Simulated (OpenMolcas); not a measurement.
# Pm³⁺ among point charges: CASSCF levels and susceptibility

Aim: the splitting of the states of Pm³⁺ in the field of 6 point charges, its lowest levels with spin-orbit coupling and its magnetic susceptibility.

Program: OpenMolcas 26.06. Level of theory: state-averaged CASSCF, spin-orbit coupling by RASSI with atomic mean-field integrals. These are calculated values, not measurements, unless marked.

## Step 1: The atom as given

```
Species                           : Pm³⁺ (promethium, Z = 61, 58 electrons)
Basis                             : ANO-RCC-VDZP [7s6p4d2f1g], 68 functions
Scalar Hamiltonian                : DKH2, point nucleus
Inactive shells                   : 1s 2s 2p 3s 3p 3d 4s 4p 4d 5s 5p
Active space                      : 4 electrons in 7 orbitals (4f)
Some configurations of this space : 4f4
Orbitals                          : optimised for the highest spin of each parity, averaged over all roots
```

The outer shells:

4f4
```
4f [↑ ][↑ ][↑ ][↑ ][  ][  ][  ]
```

The ion sits among 6 point charges of -2 e arranged as a trigonal antiprism (D3d), 3.22 Å from the ion, with a polar angle of 55.8° against the regular 54.74°.

The work runs as a chain of OpenMolcas steps in one folder; each step below is one input file. Labels, J, g values, rates, χT and fits are worked out afterwards by a script from the matrices that RASSI stores. The input lists half of the charges; inversion (Group=XYZ) makes the rest.

## Step 2: GATEWAY and SEWARD: basis and integrals

File a.inp:

```
&GATEWAY
Coord
1

Pm 0.0 0.0 0.0
Basis=ANO-RCC-VDZP
Group=XYZ
NoMove
AngMom=0.0 0.0 0.0
AMFI
XField
3 Angstrom 0
0.000000 2.664157 1.808499 -2.000000
2.307228 -1.332078 1.808499 -2.000000
2.307228 1.332078 -1.808499 -2.000000
&SEWARD
```

The run is started by

```bash
OMP_NUM_THREADS=1 MOLCAS_MEM=2252 MOLCAS_PROJECT=a pymolcas a.inp > a.log
```

What it wrote:

```text
Basis set label: PM.ANO-RCC...7S6P4D2F1G.

      Electronic valence basis set:
      ------------------
      Associated Effective Charge  61.000000 au
      Associated Actual Charge     61.000000 au
      Nuclear Model: Point charge

      Shell  nPrim  nBasis  Cartesian Spherical Contaminant
         s      25       7        X
         p      22       6        X
         d      15       4                 X
         f      11       2                 X
         g       4       1                 X
                  Relativistic Douglas-Kroll-Hess integrals:
                    - DKH order of Hamiltonian: 2
                    - DKH order of Properties : 0
                  Atomic mean-field integrals
```

## Step 3: Reference wave functions, quintets of even parity, 35 roots

File a.inp:

```
&RASSCF
FileOrb=start.orb
Symmetry=1
Spin=5
nActEl=4 0 0
Inactive=15 12
Ras2=0 7
CIRoot=35 35 1
SDav=35
CIMx=300
Iter=120 100
PrWF=0.3
OrbListing=Nothing
MaxOrb=0
>>> COPY $Project.JobIph JOB001
```

The run is started by

```bash
OMP_NUM_THREADS=1 MOLCAS_MEM=2252 MOLCAS_PROJECT=a pymolcas a.inp > a.log
```

start.orb holds the contracted functions of the basis, ordered by shell, or the orbitals of the step before.

What it wrote, shortened:

```text
[...]
      Number of active orbitals                  7
[...]
      Spin quantum number                      2.0
[...]
      Active orbitals                            0   7
[...]
      Number of CSFs                            35
      Number of root(s) required                35
[...]
      Convergence after  9 iterations
[...]
      Natural orbitals and occupation numbers for root  1
      sym 2:   0.314058   0.314056   0.528496   0.954269   0.693380   0.693381   0.502361
      Natural orbitals and occupation numbers for root  2
      sym 2:   0.307157   0.307155   0.541785   1.000000   0.692843   0.692845   0.458215
      Natural orbitals and occupation numbers for root  3
      sym 2:   0.532115   0.335919   0.690865   0.289324   0.807114   0.874573   0.470090
::    RASSCF root number  1 Total energy: -10016.81441581
::    RASSCF root number  2 Total energy: -10016.81440324
::    RASSCF root number  3 Total energy: -10016.81429392
[...]
::    RASSCF root number 27 Total energy: -10016.70546427
::    RASSCF root number 28 Total energy: -10016.70501658
::    RASSCF root number 29 Total energy: -10016.70501197
::    RASSCF root number 30 Total energy: -10016.70501197
```

## Step 4: CASSCF: triplets of even parity, 162 roots

File a.inp:

```
&RASSCF
FileOrb=start.orb
Symmetry=1
Spin=3
nActEl=4 0 0
Inactive=15 12
Ras2=0 7
CIRoot=162 162 1
SDav=210
CIMx=300
Iter=120 100
PrWF=0.3
OrbListing=Nothing
MaxOrb=0
CIOnly
>>> COPY $Project.JobIph JOB002
```

What it wrote, shortened:

```text
[...]
      Number of active orbitals                  7
[...]
      Spin quantum number                      1.0
[...]
      Active orbitals                            0   7
[...]
      Number of CSFs                           210
      Number of root(s) required               162
[...]
      Natural orbitals and occupation numbers for root  1
      sym 2:   0.548716   0.561740   0.586959   0.580884   0.580883   0.561740   0.579077
      Natural orbitals and occupation numbers for root  2
      sym 2:   0.550135   0.566304   0.582505   0.595975   0.548489   0.555972   0.600620
      Natural orbitals and occupation numbers for root  3
      sym 2:   0.542838   0.543372   0.598148   0.566708   0.590152   0.580805   0.577976
::    RASSCF root number  1 Total energy: -10016.73163740
::    RASSCF root number  2 Total energy: -10016.73163634
::    RASSCF root number  3 Total energy: -10016.73163634
[...]
::    RASSCF root number 27 Total energy: -10016.70013034
::    RASSCF root number 28 Total energy: -10016.70013034
::    RASSCF root number 29 Total energy: -10016.70002334
::    RASSCF root number 30 Total energy: -10016.69988572
```

CIOnly: the orbitals of an earlier block are kept, and only the CI is solved.

## Step 5: Reference wave functions, singlets of even parity, 162 roots

File a.inp:

```
&RASSCF
FileOrb=start.orb
Symmetry=1
Spin=1
nActEl=4 0 0
Inactive=15 12
Ras2=0 7
CIRoot=162 162 1
SDav=196
CIMx=300
Iter=120 100
PrWF=0.3
OrbListing=Nothing
MaxOrb=0
CIOnly
>>> COPY $Project.JobIph JOB003
```

The run is started by

```bash
OMP_NUM_THREADS=1 MOLCAS_MEM=2252 MOLCAS_PROJECT=a pymolcas a.inp > a.log
```

What it wrote, shortened:

```text
[...]
      Number of active orbitals                  7
[...]
      Spin quantum number                      0.0
[...]
      Active orbitals                            0   7
[...]
      Number of CSFs                           196
      Number of root(s) required               162
[...]
      Natural orbitals and occupation numbers for root  1
      sym 2:   0.425897   0.715850   0.399505   0.897981   0.399445   0.715863   0.445459
      Natural orbitals and occupation numbers for root  2
      sym 2:   0.359470   0.637594   0.906819   0.653936   0.236676   0.674413   0.531093
      Natural orbitals and occupation numbers for root  3
      sym 2:   0.439395   0.765302   0.220170   0.869336   0.647120   0.620055   0.438622
::    RASSCF root number  1 Total energy: -10016.68123958
::    RASSCF root number  2 Total energy: -10016.68123600
::    RASSCF root number  3 Total energy: -10016.68123600
[...]
::    RASSCF root number 27 Total energy: -10016.65438281
::    RASSCF root number 28 Total energy: -10016.65423304
::    RASSCF root number 29 Total energy: -10016.65413303
::    RASSCF root number 30 Total energy: -10016.65413303
```

CIOnly: the orbitals of an earlier block are kept, and only the CI is solved.

## Step 6: State interaction with spin-orbit coupling

File a.inp:

```
&RASSI
NrOfJobIphs=3 32 106 31
1 2 3 4 5 6 7 8 9 10 11 12 13 14 15 16 17 18 19 20 21 22 23 24 25 26 27
28 29 30 31 32
1 2 3 4 5 6 7 8 9 10 11 12 13 14 15 16 17 18 19 20 21 22 23 24 25 26 27
28 29 30 31 32 33 34 35 36 37 38 39 40 41 42 43 44 45 46 47 48 49 50 51
52 53 54 55 56 57 58 59 60 61 62 63 64 65 66 67 68 69 70 71 72 73 74 75
76 77 78 79 80 81 82 83 84 85 86 87 88 89 90 91 92 93 94 95 96 97 98 99
100 101 102 103 104 105 106
1 2 3 4 5 6 7 8 9 10 11 12 13 14 15 16 17 18 19 20 21 22 23 24 25 26 27
28 29 30 31
IphNames
JOB001
JOB002
JOB003
EJob
SpinOrbit
DIPRint=1.0
SOCoupling=1000.0
Subsets=2
Property=9
'ANGMOM' 1 'ANGMOM' 2 'ANGMOM' 3 'MLTPL  1' 1 'MLTPL  1' 2 'MLTPL  1' 3
'AMFI' 1 'AMFI' 2 'AMFI' 3
SOProperty=3
'ANGMOM' 1 'ANGMOM' 2 'ANGMOM' 3
```

The run is started by

```bash
OMP_NUM_THREADS=1 MOLCAS_MEM=2252 MOLCAS_PROJECT=a pymolcas a.inp > a.log
```

What it wrote, shortened:

```text
SPIN-FREE ENERGIES:
  (Shifted by EMIN (a.u.) =     -10016.8144158056)
 SF State       Relative EMIN(au)   Rel lowest level(eV)    D:o, cm**(-1)      L_eff
     1             0.0000000000        0.0000000000              0.0000         6.0
     2             0.0000125653        0.0003419183              2.7578         6.0
     3             0.0001218889        0.0033167669             26.7515         6.0
     4             0.0001218895        0.0033167816             26.7516         6.0
     5             0.0001627171        0.0044277584             35.7123         6.0
     6             0.0001627469        0.0044285699             35.7188         6.0
     7             0.0001627469        0.0044285699             35.7188         6.0
     8             0.0004500848        0.0122474307             98.7822         6.0
     9             0.0004606112        0.0125338682            101.0925         6.0
    10             0.0004606112        0.0125338682            101.0925         6.0
[...]
Eigenvalues of complex Hamiltonian:
   -----------------------------------
  (Shifted by EMIN (a.u.) =     -10016.8144158056)
 SO State       Relative EMIN(au)   Rel lowest level(eV)    D:o, cm**(-1)     J-value
     1            -0.0198019652        0.0000000000              0.0000         2.2
     2            -0.0198019650        0.0000000052              0.0000         2.2
     3            -0.0197252227        0.0020882700             16.8430         3.6
     4            -0.0195468773        0.0069412974             55.9853         3.5
     5            -0.0195468769        0.0069413075             55.9854         3.5
     6            -0.0195363860        0.0072267804             58.2879         2.9
     7            -0.0194812195        0.0087279348             70.3955         3.6
     8            -0.0194812194        0.0087279379             70.3956         3.6
     9            -0.0194321116        0.0100642300             81.1735         3.4
    10            -0.0125422299        0.1975474613           1593.3277         2.1
    11            -0.0125422300        0.1975474605           1593.3277         2.1
[...]
```

These steps: 81 s of run time, 1 thread of Arm Neoverse V1, shared host.

Spin-free states, with their symmetry labels:

| state | degeneracy | E (cm-1) | free-ion L (%) |
| --- | --- | --- | --- |
| 5A1 | 1 | 0 | I (100) |
| 5A2 | 1 | 3 | I (100) |
| 5E | 2 | 27 | I (100) |
| quintet | 3 | 36 | I (100) |
| 5A2 | 1 | 99 | I (100) |
| 5E | 2 | 101 | I (100) |
| 5E | 2 | 106 | I (100) |
| 5A1 | 1 | 107 | I (100) |
| 5A2 | 1 | 15159 | F (100) |
| 5E | 2 | 15214 | F (100) |
| 5A1 | 1 | 15243 | S (100) |
| 5A1 | 1 | 15253 | F (100) |
| 5E | 2 | 15285 | F (100) |
| 5A2 | 1 | 15299 | F (100) |
| triplet | 3 | 18168 | K (100) |
| 3E | 2 | 18170 | K (100) |
| 3A1 | 1 | 18171 | K (100) |
| 3A2 | 1 | 18182 | K (100) |
| 3E | 2 | 18185 | K (100) |
| 3E | 2 | 18187 | K (100) |
| 3A1 | 1 | 18189 | K (100) |
| 3A2 | 1 | 18191 | K (100) |
| 3E | 2 | 18200 | K (100) |
| 3E | 2 | 23142 | H (100) |

With spin-orbit coupling:

```
E (cm-1)  Degeneracy  Label  2S+1     J  abs mJ (%)                g
     0.0           2      E     5  4.00      4 (79)   0.00 0.00 4.02
    16.8           1     A1     5  4.00      0 (59)                 
    56.0           2      E     5  4.00      2 (47)   0.00 0.00 0.03
    58.3           1     A2     5  4.00     3 (100)                 
    70.4           2      E     5  4.00      2 (52)   0.00 0.00 0.46
    81.2           1     A1     5  4.00      3 (59)                 
    1593           2      E     5  5.00      5 (93)   0.00 0.00 8.56
    1615           2      E     5  5.00      4 (59)   0.00 0.00 4.89
    1617           1     A2     5  5.00      0 (55)                 
    1631           1     A1     5  5.00     3 (100)                 
    1633           2      E     5  5.00      2 (77)   0.00 0.00 2.48
    1642           2      E     5  5.00      1 (53)   0.00 0.00 2.59
    1646           1     A2     5  5.00      3 (55)                 
    3347           1     A1     5  6.00      6 (94)                 
    3347           1     A2     5  6.00      6 (95)                 
    3367           2      E     5  6.00      5 (64)   0.00 0.00 7.90
    3372           2      E     5  6.00      4 (48)   0.00 0.00 4.52
    3374           1     A1     5  6.00      0 (59)                 
    3386           1     A2     5  6.00      3 (95)                 
    3391           2      E     5  6.00      2 (53)   0.00 0.00 3.98
    3396           2      E     5  6.00      1 (42)   0.00 0.00 3.08
    3397           1     A1     5  6.00      3 (58)                 
    5215           2      E     5  7.00      7 (93)  0.00 0.00 15.90
    5234           1     A2     5  7.00      6 (51)
```

The table of states holds 24 of 109 computed; the rest, higher up, is left out. Principal g values are given for doublets only; a zero marks a field direction without first-order Zeeman splitting.

Powder χT (cm³ K/mol): 0.54 at 2 K, 0.60 at 5 K, 0.67 at 10 K, 0.75 at 20 K, 0.87 at 50 K, 0.92 at 100 K, 0.95 at 150 K, 0.97 at 200 K, 0.98 at 250 K, 1.00 at 300 K.

Orbitals of the lowest block (energies include the constant potential of the surroundings):

| shell | space | energy (hartree) | mean occupation | ⟨r²⟩ (bohr²) |
| --- | --- | --- | --- | --- |
| 1s | inactive | -1665.9927 | 2.000 | 0.000698 |
| 2s | inactive | -274.5391 | 2.000 | 0.0115 |
| 2p | inactive | -245.3249 | 6.000 | 0.00920 |
| 3s | inactive | -61.0592 | 2.000 | 0.0769 |
| 3p | inactive | -51.6313 | 6.000 | 0.0769 |
| 3d | inactive | -38.4869 | 10.000 | 0.0653 |
| 4s | inactive | -12.2868 | 2.000 | 0.396 |
| 4p | inactive | -9.0746 | 6.000 | 0.445 |
| 4d | inactive | -4.3643 | 10.000 | 0.547 |
| 4f | RAS2 |  | 4.000 | 1.01 |
| 5s | inactive | -0.9577 | 2.000 | 2.34 |
| 5p | inactive | -0.0539 | 6.000 | 2.99 |

## Step 7: Outcome

```
                                            quantity                            value
                                              method                           CASSCF
                              spin-free ground state  5A1, 1-fold in its orbital part
first state of the same spin within the active space                 5A2 at 2.76 cm⁻¹
                                        lowest level   2-fold E, g = 0.00, 0.00, 4.02
                                          next level                        16.8 cm⁻¹
                                         χT at 300 K                   1.00 cm³ K/mol
                           effective moment at 300 K                          2.83 μB
```

What this shows: The spin-free ground state (5A1) comes to 100 % from free-ion I terms and keeps the highest spin of the shell. The triplets, singlets rest on orbitals optimised for another spin in at least one step, which raises them against the optimised states. Not all states of the active space went into the spin-orbit step. High states of lower spin are left out of the spin-orbit mixing, and CASSCF puts spin-flip levels too high. This is an electrostatic model: the charges have no orbitals.
